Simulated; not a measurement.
**Am⁶⁷⁺ in [Ne] 3s2 3p5.75 3d10 4d0.25: an all-electron calculation**

The task here is to estimate one member of a computed series from the others.

Method: Dirac Kohn-Sham, PBE, spin-unpolarised, spherical densities, finite nucleus; open shells are shared between the two j in proportion to 2j + 1. Code: a radial shooting solver on a logarithmic mesh, Libxc functionals.

### The system

| Property | Result |
| --- | --- |
| element | americium (Z = 95) |
| charge | +67 |
| electrons | 28 |
| configuration | [Ne] 3s2 3p5.75 3d10 4d0.25 |
| nuclear rms radius | 5.9048 fm |

The first run:

Input:

```text
Z 95
configuration [Ne] 3s2 3p5.75 3d10 4d0.25 4s0 4p0
relativity Dirac
functional pbe,pbe
spin unpolarised
j_filling average
nucleus finite rms 5.9048 fm
c 137.035999084
```

Started as:

```console
python run_ks.py task.json out
```

The same process makes all the runs of this session.

One of the session's tables, all rows but one given; the rest of the session is left out.

From the orbitals of this run (lengths in bohr):

| level | <r> | outermost maximum (interpolated) | 90 % within | nodes |
| --- | --- | --- | --- | --- |
| 1s1/2 | 0.01302 | 0.00766 | 0.0242 | 0 |
| 2s1/2 | 0.05365 | 0.0462 | 0.0851 | 1 |
| 2p1/2 | 0.04319 | 0.0326 | 0.0734 | 0 |
| 2p3/2 | 0.05376 | 0.0419 | 0.0874 | 0 |
| 3s1/2 | 0.1373 | 0.129 | 0.202 | 2 |
| 3p1/2 | 0.1283 | 0.119 | 0.194 | 1 |
| 3p3/2 | 0.1458 | 0.137 | 0.218 | 1 |
| 3d3/2 | ? | ? | ? | ? |
| 3d5/2 | 0.1302 | 0.109 | 0.199 | 0 |
| 4s1/2 | 0.2692 | 0.269 | 0.382 | 3 |
| 4p1/2 | 0.2631 | 0.263 | 0.377 | 2 |
| 4p3/2 | 0.2872 | 0.289 | 0.410 | 2 |
| 4d3/2 | 0.2717 | 0.270 | 0.396 | 1 |
| 4d5/2 | 0.2782 | 0.277 | 0.404 | 1 |

Estimate the missing values for 3d3/2.

The run gave: <r>: 0.1251; outermost maximum (interpolated): 0.104; 90 % within: 0.193; nodes: 0. In the column «<r>» it lies between 2p3/2 (0.05376) and 3p1/2 (0.1283).

To keep in mind: This is not the tabulated ground configuration, so its levels and sizes aren't those of the ground state, and no measured value stands beside it.

Cost: the run behind this took 0.11 s on one thread (processor not recorded).
